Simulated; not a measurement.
**SnH₂+ (doublet): wave-function methods side by side at distance Sn1–H2 = 1.655 Å, def2-SVP**

Aim: climb from Hartree-Fock through coupled cluster and multireference methods for SnH₂+ (doublet) at one geometry and basis, and see what each rung misses.

Computed with an electronic-structure code, Gaussian basis. Level: def2-SVP, core rule «outside noble gas», up to 9 orbitals frozen.

The runs, in order: UHF; CCSD(T) on ROHF; CCSD(T) on UHF; BCCD(T) on ROHF; CISD; CCSDT(Q) on ROHF; CCSDT(Q) on UHF; CISDTQ; CASSCF and MRCISD+Q, 3 electrons in 3 orbitals; CASSCF and NEVPT2, 3 electrons in 3 orbitals; CASSCF and MRCISD+Q, 5 electrons in 6 orbitals; CASSCF and MRCISD+Q(relaxed), 5 electrons in 6 orbitals; CASSCF and NEVPT2, 5 electrons in 6 orbitals; Full CI.

25 further runs of the same task are left out: 6 for a known fault of the program, 19 that didn't finish.

### Step 1. The geometry

The geometry derives from a PBE0/def2-TZVP stationary point (not a proven minimum). One bond is set to the value named and the two fragments are kept rigid. No spin-orbit coupling is included. Elements past krypton take def2 core potentials.

3 atoms, charge 1, spin multiplicity 2.

Atoms are counted from 1 here; the program's logs count them from 0.

Bond lengths: Sn1–H2 1.655 Å, Sn1–H3 1.655 Å. Angles: H2–Sn1–H3 180.0°.

In the tables R marks a restricted open-shell determinant and U an unrestricted one; 'pair' is the active space of 3 electrons in 3 orbitals; 'valence' is the active space of 5 electrons in 6 orbitals; energies count from the table's Hartree-Fock row.

### Step 2. UHF

in.yaml

```yaml
crystal:
  periodic: [false, false, false]
  atoms:
    - {symbol: Sn, position_ang: [0.000000, 0.000000, 0.000000]}
    - {symbol: H, position_ang: [0.000000, 0.000000, -1.655400]}
    - {symbol: H, position_ang: [0.000000, 0.000000, 1.655400]}
basis:
  gaussian: {orbitals: def2-SVP}
total_charge: 1
magnetization: {spin_polarized: true, initial_magnetization: 1}
hamiltonian: {xc: hf}
output: {orbitals: {seedname: orbitals}}
```

Started as:

```
$ dft run in.yaml --threads 1 --pin off --events-out ev --progress --plain --max-ram 2393MiB
```

Log:

```text
Functional definition: HF
  name "HF"
  cite "Fock, Z. Phys. 61, 126 (1930) doi:10.1007/BF01340294"
  parent pbe
  exchange = exact_x
  correlation = 0
444 factors; integrals over basis functions are off by at most 5.2e-4 eV
mean field evaluation 1: about -5826.9488 eV, gradient 5.2e0 eV
mean field evaluation 2: about -5826.9522 eV, gradient 5.2e0 eV
mean field evaluation 4: about -5827.2965 eV, gradient 6.4e-1 eV
mean field evaluation 8: about -5827.3092 eV, gradient 7.5e-5 eV
mean field -5827.30915234 eV, -214.1496614565 hartree, gradient 9.0e-5 eV, S^2 0.774871; 0 other end points of the search recorded, 0 dependent functions left out
reference -5827.30915234 eV, -214.1496614565 hartree; 12, 11 occupied and 24, 25 virtual orbitals, 444 factors
Total energy: -5827.30915234 eV, -214.1496614565 hartree
```

Wall time 0.33 s (1 thread of Intel Xeon Platinum 8488C, shared host).

From the report: ⟨S²⟩ of the determinant 0.775 (pure doublet: 0.75).

### Step 3. CCSD(T) on ROHF

Edit in.yaml of step 2 so:

```diff
@@ -9,4 +9,4 @@
 total_charge: 1
-magnetization: {spin_polarized: true, initial_magnetization: 1}
-hamiltonian: {xc: hf}
-output: {orbitals: {seedname: orbitals}}
+magnetization: {spin_polarized: false, initial_magnetization: 1}
+correlation: {method: ccsd_t, electrons: outside_noble_gas}
+output: {forces: true}
```

Launched as before.

Log:

```text
Functional definition: HF
  name "HF"
  cite "Fock, Z. Phys. 61, 126 (1930) doi:10.1007/BF01340294"
  parent pbe
  exchange = exact_x
  correlation = 0
444 factors; integrals over basis functions are off by at most 5.2e-4 eV
mean field evaluation 1: about -5826.9379 eV, gradient 6.3e0 eV
mean field evaluation 2: about -5826.9411 eV, gradient 6.3e0 eV
mean field evaluation 4: about -5827.1879 eV, gradient 1.8e-1 eV
mean field evaluation 8: about -5827.1879 eV, gradient 2.9e-4 eV
mean field evaluation 16: about -5827.1916 eV, gradient 1.3e-1 eV
mean field evaluation 32: about -5827.1904 eV, gradient 1.6e-1 eV
mean field evaluation 64: about -5825.5639 eV, gradient 9.1e-4 eV
mean field -5827.18785520 eV, -214.1452038688 hartree, gradient 5.8e-7 eV, S^2 0.750000; 5 other end points of the search recorded, 0 dependent functions left out
determinant -5827.18785520 eV, -214.1452038688 hartree, with singles and doubles -5829.38007593 eV, -214.2257664946 hartree
determinant -5825.56393954 eV, -214.0855260689 hartree, with singles and doubles -5827.95182177 eV, -214.1732791225 hartree
9 core orbitals not correlated: weight in the atoms' cores, before any rotation towards them, 0.998 or more for the frozen orbitals, at most 0.002 for the correlated occupied ones
reference -5827.18785520 eV, -214.1452038688 hartree; 3, 2 occupied and 24, 25 virtual orbitals, 444 factors
second order -1.57755008 eV of doubles, -0.05283375 eV of singles
cycle   1  -2.17248149 eV  change   -6.9e-2 eV  update   1.2e-2
cycle   2  -2.17535780 eV  change   -2.9e-3 eV  update   3.3e-3
cycle   3  -2.17699155 eV  change   -1.6e-3 eV  update   9.7e-4
cycle   4  -2.17730938 eV  change   -3.2e-4 eV  update   2.4e-4
cycle   5  -2.17737974 eV  change   -7.0e-5 eV  update   9.0e-5
cycle   6  -2.17741593 eV  change   -3.6e-5 eV  update   2.6e-5
cycle   7  -2.17742154 eV  change   -5.6e-6 eV  update   6.0e-6
cycle   8  -2.17742202 eV  change   -4.8e-7 eV  update   1.9e-6
cycle   9  -2.17742170 eV  change    3.2e-7 eV  update   6.6e-7
cycle  10  -2.17742170 eV  change   -4.5e-9 eV  update   2.5e-7
perturbative correction -0.03849620 eV, -0.0014147093 hartree
the calculation of the forces begins
Total energy: -5829.40377310 eV, -214.2266373497 hartree
Atom 0 at     0.000000     0.000000     0.000000 Å, force    -0.000000     0.000000    -0.000000 eV/Å
Atom 1 at     0.000000     0.000000    -1.655400 Å, force    -0.000000    -0.000000    -0.368515 eV/Å
Atom 2 at     0.000000     0.000000     1.655400 Å, force     0.000000    -0.000000     0.368515 eV/Å
Dipole moment:     0.000000     0.000000     0.000000 e Å
```

It took 1.2 s on 1 thread of Intel Xeon Platinum 8488C, shared host.

From the report: correlation -2.2159 eV; T1 0.023; largest double amplitude 0.12.

### Step 4. CCSD(T) on UHF

Edit in.yaml of step 3 so:

```diff
@@ -9,3 +9,3 @@
 total_charge: 1
-magnetization: {spin_polarized: false, initial_magnetization: 1}
+magnetization: {spin_polarized: true, initial_magnetization: 1}
 correlation: {method: ccsd_t, electrons: outside_noble_gas}
```

The command is unchanged.

Log:

```text
Functional definition: HF
  name "HF"
  cite "Fock, Z. Phys. 61, 126 (1930) doi:10.1007/BF01340294"
  parent pbe
  exchange = exact_x
  correlation = 0
444 factors; integrals over basis functions are off by at most 5.2e-4 eV
mean field evaluation 1: about -5826.9488 eV, gradient 5.2e0 eV
mean field evaluation 2: about -5826.9522 eV, gradient 5.2e0 eV
mean field evaluation 4: about -5827.2965 eV, gradient 6.4e-1 eV
mean field evaluation 8: about -5827.3092 eV, gradient 7.5e-5 eV
mean field evaluation 16: about -5827.3046 eV, gradient 6.2e-2 eV
mean field evaluation 32: about -5827.3107 eV, gradient 5.0e-1 eV
mean field evaluation 64: about -5825.8125 eV, gradient 2.5e-3 eV
mean field -5827.30915234 eV, -214.1496614565 hartree, gradient 1.6e-6 eV, S^2 0.774872; 3 other end points of the search recorded, 0 dependent functions left out
determinant -5827.30915234 eV, -214.1496614565 hartree, with singles and doubles -5829.38958451 eV, -214.2261159284 hartree
determinant -5825.81247294 eV, -214.0946595031 hartree, with singles and doubles -5827.94832736 eV, -214.1731507052 hartree
9 core orbitals not correlated: weight in the atoms' cores, before any rotation towards them, 0.998 or more for the frozen orbitals, at most 0.002 for the correlated occupied ones
reference -5827.30915234 eV, -214.1496614565 hartree; 3, 2 occupied and 24, 25 virtual orbitals, 444 factors
second order -1.51955877 eV of doubles, -0.00000000 eV of singles
cycle   1  -2.06039506 eV  change   -7.1e-2 eV  update   1.3e-2
cycle   2  -2.06376355 eV  change   -3.4e-3 eV  update   4.0e-3
cycle   3  -2.06591534 eV  change   -2.2e-3 eV  update   1.1e-3
cycle   4  -2.06657013 eV  change   -6.5e-4 eV  update   3.3e-4
cycle   5  -2.06677821 eV  change   -2.1e-4 eV  update   1.2e-4
cycle   6  -2.06685340 eV  change   -7.5e-5 eV  update   3.3e-5
cycle   7  -2.06686587 eV  change   -1.2e-5 eV  update   9.5e-6
cycle   8  -2.06686622 eV  change   -3.5e-7 eV  update   3.4e-6
cycle   9  -2.06686570 eV  change    5.2e-7 eV  update   1.1e-6
cycle  10  -2.06686568 eV  change    2.0e-8 eV  update   3.5e-7
perturbative correction -0.03684469 eV, -0.0013540173 hartree
the calculation of the forces begins
Total energy: -5829.41286271 eV, -214.2269713867 hartree
Atom 0 at     0.000000     0.000000     0.000000 Å, force     0.000000    -0.000000     0.000000 eV/Å
Atom 1 at     0.000000     0.000000    -1.655400 Å, force    -0.000000     0.000000    -0.369003 eV/Å
Atom 2 at     0.000000     0.000000     1.655400 Å, force     0.000000    -0.000000     0.369003 eV/Å
Dipole moment:    -0.000000    -0.000000    -0.000000 e Å
```

Wall time 1.2 s (1 thread of Intel Xeon Platinum 8488C, shared host).

From the report: ⟨S²⟩ of the determinant 0.775 (pure doublet: 0.75); correlation -2.1037 eV; T1 0.018; largest double amplitude 0.12.

### Step 5. BCCD(T) on ROHF

Edit in.yaml of step 4 so:

```diff
@@ -9,4 +9,3 @@
 total_charge: 1
-magnetization: {spin_polarized: true, initial_magnetization: 1}
-correlation: {method: ccsd_t, electrons: outside_noble_gas}
-output: {forces: true}
+magnetization: {spin_polarized: false, initial_magnetization: 1}
+correlation: {method: bccd_t, electrons: outside_noble_gas}
```

The command is unchanged.

Log:

```text
Functional definition: HF
  name "HF"
  cite "Fock, Z. Phys. 61, 126 (1930) doi:10.1007/BF01340294"
  parent pbe
  exchange = exact_x
  correlation = 0
444 factors; integrals over basis functions are off by at most 5.2e-4 eV
mean field evaluation 1: about -5826.9379 eV, gradient 6.3e0 eV
mean field evaluation 2: about -5826.9411 eV, gradient 6.3e0 eV
mean field evaluation 4: about -5827.1879 eV, gradient 1.8e-1 eV
mean field evaluation 8: about -5827.1879 eV, gradient 2.9e-4 eV
mean field evaluation 16: about -5827.1916 eV, gradient 1.3e-1 eV
mean field evaluation 32: about -5827.1904 eV, gradient 1.6e-1 eV
mean field evaluation 64: about -5825.5639 eV, gradient 9.1e-4 eV
mean field -5827.18785520 eV, -214.1452038688 hartree, gradient 5.8e-7 eV, S^2 0.750000; 5 other end points of the search recorded, 0 dependent functions left out
determinant -5827.18785520 eV, -214.1452038688 hartree, with singles and doubles -5829.38007593 eV, -214.2257664946 hartree
determinant -5825.56393954 eV, -214.0855260689 hartree, with singles and doubles -5827.95182177 eV, -214.1732791225 hartree
9 core orbitals not correlated: weight in the atoms' cores, before any rotation towards them, 0.998 or more for the frozen orbitals, at most 0.002 for the correlated occupied ones
reference -5827.18785520 eV, -214.1452038688 hartree; 3, 2 occupied and 24, 25 virtual orbitals, 444 factors
second order -1.57755008 eV of doubles, -0.05283375 eV of singles
cycle   1  -2.17489407 eV  change   -7.1e-2 eV  update   1.3e-2
cycle   2  -2.17700746 eV  change   -2.1e-3 eV  update   3.5e-3
cycle   3  -2.17808227 eV  change   -1.1e-3 eV  update   9.7e-4
cycle   4  -2.17840173 eV  change   -3.2e-4 eV  update   2.2e-4
cycle   5  -2.17843203 eV  change   -3.0e-5 eV  update   7.8e-5
cycle   6  -2.17845517 eV  change   -2.3e-5 eV  update   3.0e-5
cycle   7  -2.17845792 eV  change   -2.8e-6 eV  update   8.9e-6
cycle   8  -2.17845614 eV  change    1.8e-6 eV  update   2.8e-6
perturbative correction -0.03799977 eV, -0.0013964658 hartree
Total energy: -5829.40431112 eV, -214.2266571214 hartree
```

Wall time 0.93 s (1 thread of Intel Xeon Platinum 8488C, shared host).

From the report: correlation -2.2165 eV; largest double amplitude 0.12.

### Step 6. CISD

Edit in.yaml of step 5 so:

```diff
@@ -10,2 +10,2 @@
 magnetization: {spin_polarized: false, initial_magnetization: 1}
-correlation: {method: bccd_t, electrons: outside_noble_gas}
+correlation: {active_space: {ras: {orbitals: [2, 1, 24], electrons: 5, max_holes: 2, max_particles: 2}, fixed_orbitals: true}}
```

Launched as before.

Log:

```text
Functional definition: HF
  name "HF"
  cite "Fock, Z. Phys. 61, 126 (1930) doi:10.1007/BF01340294"
  parent pbe
  exchange = exact_x
  correlation = 0
444 factors; integrals over basis functions are off by at most 5.2e-4 eV
mean field evaluation 1: about -5826.9379 eV, gradient 6.3e0 eV
mean field evaluation 2: about -5826.9411 eV, gradient 6.3e0 eV
mean field evaluation 4: about -5827.1879 eV, gradient 1.8e-1 eV
mean field evaluation 8: about -5827.1879 eV, gradient 2.9e-4 eV
mean field evaluation 16: about -5827.1879 eV, gradient 2.1e-6 eV
mean field -5827.18785520 eV, -214.1452038688 hartree, gradient 5.8e-7 eV, S^2 0.750000; 4 other end points of the search recorded, 0 dependent functions left out
reference -5827.18785520 eV, -214.1452038688 hartree; 12, 11 occupied and 24, 25 virtual orbitals, 444 factors
state -5829.31733491 eV, -214.2234608046 hartree
Total energy: -5829.31733491 eV, -214.2234608046 hartree
```

Wall time 0.93 s (1 thread of Intel Xeon Platinum 8488C, shared host).

From the report: 1,040 determinants.

### Step 7. CCSDT(Q) on ROHF

Edit in.yaml of step 6 so:

```diff
@@ -10,2 +10,2 @@
 magnetization: {spin_polarized: false, initial_magnetization: 1}
-correlation: {active_space: {ras: {orbitals: [2, 1, 24], electrons: 5, max_holes: 2, max_particles: 2}, fixed_orbitals: true}}
+correlation: {method: ccsdt_q, electrons: outside_noble_gas}
```

Launched as before.

Log:

```text
Functional definition: HF
  name "HF"
  cite "Fock, Z. Phys. 61, 126 (1930) doi:10.1007/BF01340294"
  parent pbe
  exchange = exact_x
  correlation = 0
763 factors; integrals over basis functions are off by at most 1.5e-7 eV
mean field evaluation 1: about -5826.9366 eV, gradient 6.3e0 eV
mean field evaluation 2: about -5826.9408 eV, gradient 6.3e0 eV
mean field evaluation 4: about -5827.1880 eV, gradient 1.8e-1 eV
mean field evaluation 8: about -5827.1879 eV, gradient 2.9e-4 eV
mean field evaluation 16: about -5827.1933 eV, gradient 1.3e-1 eV
mean field evaluation 32: about -5827.1916 eV, gradient 1.7e-1 eV
mean field evaluation 64: about -5825.5640 eV, gradient 6.6e-4 eV
mean field -5827.18790580 eV, -214.1452057285 hartree, gradient 5.5e-7 eV, S^2 0.750000; 5 other end points of the search recorded, 0 dependent functions left out
determinant -5827.18790580 eV, -214.1452057285 hartree, with singles and doubles -5829.38013607 eV, -214.2257687048 hartree
determinant -5825.56399214 eV, -214.0855280019 hartree, with singles and doubles -5827.95188209 eV, -214.1732813393 hartree
9 core orbitals not correlated: weight in the atoms' cores, before any rotation towards them, 0.998 or more for the frozen orbitals, at most 0.002 for the correlated occupied ones
reference -5827.18790580 eV, -214.1452057285 hartree; 3, 2 occupied and 24, 25 virtual orbitals, 763 factors
second order -1.57756242 eV of doubles, -0.05283388 eV of singles
cycle   1  -1.99551667 eV  change   -3.6e-1 eV  update   5.6e-2
cycle   2  -2.20967550 eV  change   -2.1e-1 eV  update   2.6e-2
cycle   3  -2.22451559 eV  change   -1.5e-2 eV  update   7.4e-3
cycle   4  -2.22923139 eV  change   -4.7e-3 eV  update   3.2e-3
cycle   5  -2.22899530 eV  change    2.4e-4 eV  update   9.9e-4
cycle   6  -2.22890488 eV  change    9.0e-5 eV  update   2.5e-4
cycle   7  -2.22906423 eV  change   -1.6e-4 eV  update   7.9e-5
cycle   8  -2.22908963 eV  change   -2.5e-5 eV  update   2.3e-5
cycle   9  -2.22907704 eV  change    1.3e-5 eV  update   7.0e-6
cycle  10  -2.22907930 eV  change   -2.3e-6 eV  update   2.8e-6
cycle  11  -2.22907953 eV  change   -2.4e-7 eV  update   1.1e-6
cycle  12  -2.22907954 eV  change   -8.5e-9 eV  update   3.7e-7
perturbative correction -0.00100857 eV, -0.0000370642 hartree
Total energy: -5829.41799391 eV, -214.2271599549 hartree
```

Wall time 3 s (1 thread of Intel Xeon Platinum 8488C, shared host).

From the report: correlation -2.2301 eV; T1 0.024; largest double amplitude 0.12.

### Step 8. CCSDT(Q) on UHF

Edit in.yaml of step 7 so:

```diff
@@ -9,3 +9,3 @@
 total_charge: 1
-magnetization: {spin_polarized: false, initial_magnetization: 1}
+magnetization: {spin_polarized: true, initial_magnetization: 1}
 correlation: {method: ccsdt_q, electrons: outside_noble_gas}
```

The command is unchanged.

Log:

```text
Functional definition: HF
  name "HF"
  cite "Fock, Z. Phys. 61, 126 (1930) doi:10.1007/BF01340294"
  parent pbe
  exchange = exact_x
  correlation = 0
763 factors; integrals over basis functions are off by at most 1.5e-7 eV
mean field evaluation 1: about -5826.9474 eV, gradient 5.2e0 eV
mean field evaluation 2: about -5826.9519 eV, gradient 5.2e0 eV
mean field evaluation 4: about -5827.2966 eV, gradient 6.4e-1 eV
mean field evaluation 8: about -5827.3092 eV, gradient 7.5e-5 eV
mean field evaluation 16: about -5827.3051 eV, gradient 3.7e-1 eV
mean field evaluation 32: about -5827.3151 eV, gradient 1.1e-1 eV
mean field evaluation 64: about -5825.8124 eV, gradient 7.3e-2 eV
mean field -5827.30920341 eV, -214.1496633333 hartree, gradient 1.8e-6 eV, S^2 0.774872; 3 other end points of the search recorded, 0 dependent functions left out
determinant -5827.30920341 eV, -214.1496633333 hartree, with singles and doubles -5829.38964479 eV, -214.2261181438 hartree
determinant -5825.81252621 eV, -214.0946614607 hartree, with singles and doubles -5827.94838769 eV, -214.1731529224 hartree
9 core orbitals not correlated: weight in the atoms' cores, before any rotation towards them, 0.998 or more for the frozen orbitals, at most 0.002 for the correlated occupied ones
reference -5827.30920341 eV, -214.1496633333 hartree; 3, 2 occupied and 24, 25 virtual orbitals, 763 factors
second order -1.51957060 eV of doubles, -0.00000000 eV of singles
cycle   1  -1.86927643 eV  change   -3.5e-1 eV  update   5.7e-2
cycle   2  -2.09136159 eV  change   -2.2e-1 eV  update   2.8e-2
cycle   3  -2.11172559 eV  change   -2.0e-2 eV  update   9.2e-3
cycle   4  -2.11696403 eV  change   -5.2e-3 eV  update   3.6e-3
cycle   5  -2.11658413 eV  change    3.8e-4 eV  update   1.0e-3
cycle   6  -2.11636537 eV  change    2.2e-4 eV  update   2.8e-4
cycle   7  -2.11650589 eV  change   -1.4e-4 eV  update   1.1e-4
cycle   8  -2.11654496 eV  change   -3.9e-5 eV  update   4.2e-5
cycle   9  -2.11651749 eV  change    2.7e-5 eV  update   1.4e-5
cycle  10  -2.11652385 eV  change   -6.4e-6 eV  update   5.0e-6
cycle  11  -2.11652335 eV  change    5.0e-7 eV  update   1.6e-6
cycle  12  -2.11652309 eV  change    2.6e-7 eV  update   4.7e-7
cycle  13  -2.11652267 eV  change    4.2e-7 eV  update   1.5e-7
perturbative correction -0.00090560 eV, -0.0000332804 hartree
Total energy: -5829.42663169 eV, -214.2274773872 hartree
```

Wall time 3 s (1 thread of Intel Xeon Platinum 8488C, shared host).

From the report: ⟨S²⟩ of the determinant 0.775 (pure doublet: 0.75); correlation -2.1174 eV; T1 0.018; largest double amplitude 0.12.

### Step 9. CISDTQ

Edit in.yaml of step 8 so:

```diff
@@ -9,3 +9,3 @@
 total_charge: 1
-magnetization: {spin_polarized: true, initial_magnetization: 1}
-correlation: {method: ccsdt_q, electrons: outside_noble_gas}
+magnetization: {spin_polarized: false, initial_magnetization: 1}
+correlation: {active_space: {ras: {orbitals: [2, 1, 24], electrons: 5, max_holes: 4, max_particles: 4}, fixed_orbitals: true}}
```

Launched as before.

Log:

```text
Functional definition: HF
  name "HF"
  cite "Fock, Z. Phys. 61, 126 (1930) doi:10.1007/BF01340294"
  parent pbe
  exchange = exact_x
  correlation = 0
444 factors; integrals over basis functions are off by at most 5.2e-4 eV
mean field evaluation 1: about -5826.9379 eV, gradient 6.3e0 eV
mean field evaluation 2: about -5826.9411 eV, gradient 6.3e0 eV
mean field evaluation 4: about -5827.1879 eV, gradient 1.8e-1 eV
mean field evaluation 8: about -5827.1879 eV, gradient 2.9e-4 eV
mean field evaluation 16: about -5827.1879 eV, gradient 2.1e-6 eV
mean field -5827.18785520 eV, -214.1452038688 hartree, gradient 5.8e-7 eV, S^2 0.750000; 4 other end points of the search recorded, 0 dependent functions left out
reference -5827.18785520 eV, -214.1452038688 hartree; 12, 11 occupied and 24, 25 virtual orbitals, 444 factors
state -5829.41620979 eV, -214.2270943897 hartree
Total energy: -5829.41620979 eV, -214.2270943897 hartree
```

Run time: 3.1 s. Hardware: 1 thread of Intel Xeon Platinum 8488C, shared host.

From the report: 59,393 determinants.

### Step 10. CASSCF and MRCISD+Q, 3 electrons in 3 orbitals

Edit in.yaml of step 9 so:

```diff
@@ -10,2 +10,2 @@
 magnetization: {spin_polarized: false, initial_magnetization: 1}
-correlation: {active_space: {ras: {orbitals: [2, 1, 24], electrons: 5, max_holes: 4, max_particles: 4}, fixed_orbitals: true}}
+correlation: {method: fic_mrcisd_q, electrons: outside_noble_gas, active_space: {window: {electrons: 3, orbitals: 3}}}
```

Same command.

Log:

```text
Functional definition: HF
  name "HF"
  cite "Fock, Z. Phys. 61, 126 (1930) doi:10.1007/BF01340294"
  parent pbe
  exchange = exact_x
  correlation = 0
444 factors; integrals over basis functions are off by at most 5.2e-4 eV
mean field evaluation 1: about -5826.9379 eV, gradient 6.3e0 eV
mean field evaluation 2: about -5826.9411 eV, gradient 6.3e0 eV
mean field evaluation 4: about -5827.1879 eV, gradient 1.8e-1 eV
mean field evaluation 8: about -5827.1879 eV, gradient 2.9e-4 eV
mean field evaluation 16: about -5827.1879 eV, gradient 2.1e-6 eV
mean field -5827.18785520 eV, -214.1452038688 hartree, gradient 5.8e-7 eV, S^2 0.750000; 4 other end points of the search recorded, 0 dependent functions left out
reference -5827.18785520 eV, -214.1452038688 hartree; 12, 11 occupied and 24, 25 virtual orbitals, 444 factors
state -5827.73758902 eV, -214.1654062142 hartree
contracted CI cycle   1: correlation 0.00000000 eV, 0.0000000000 hartree, residual 8.72e0 eV
contracted CI cycle   2: correlation -1.52337914 eV, -0.0559831509 hartree, residual 1.87e0 eV
contracted CI cycle   3: correlation -1.60625837 eV, -0.0590289063 hartree, residual 6.51e-1 eV
contracted CI cycle   4: correlation -1.61642729 eV, -0.0594026074 hartree, residual 2.45e-1 eV
contracted CI cycle   5: correlation -1.61773922 eV, -0.0594508198 hartree, residual 7.47e-2 eV
contracted CI cycle   6: correlation -1.61786154 eV, -0.0594553149 hartree, residual 2.71e-2 eV
contracted CI cycle   7: correlation -1.61787546 eV, -0.0594558267 hartree, residual 8.51e-3 eV
contracted CI cycle   8: correlation -1.61787686 eV, -0.0594558779 hartree, residual 2.77e-3 eV
contracted CI cycle   9: correlation -1.61787702 eV, -0.0594558837 hartree, residual 8.85e-4 eV
state -5827.73758902 eV, -214.1654062142 hartree; corrected -5829.43289861 eV, -214.2277076924 hartree
Total energy: -5829.43289861 eV, -214.2277076924 hartree
```

It took 1.1 s on 1 thread of Intel Xeon Platinum 8488C, shared host.

From the report: 5 determinants; active occupations 1.95, 1.00, 0.05.

(Part 1 of 2 ends here.)
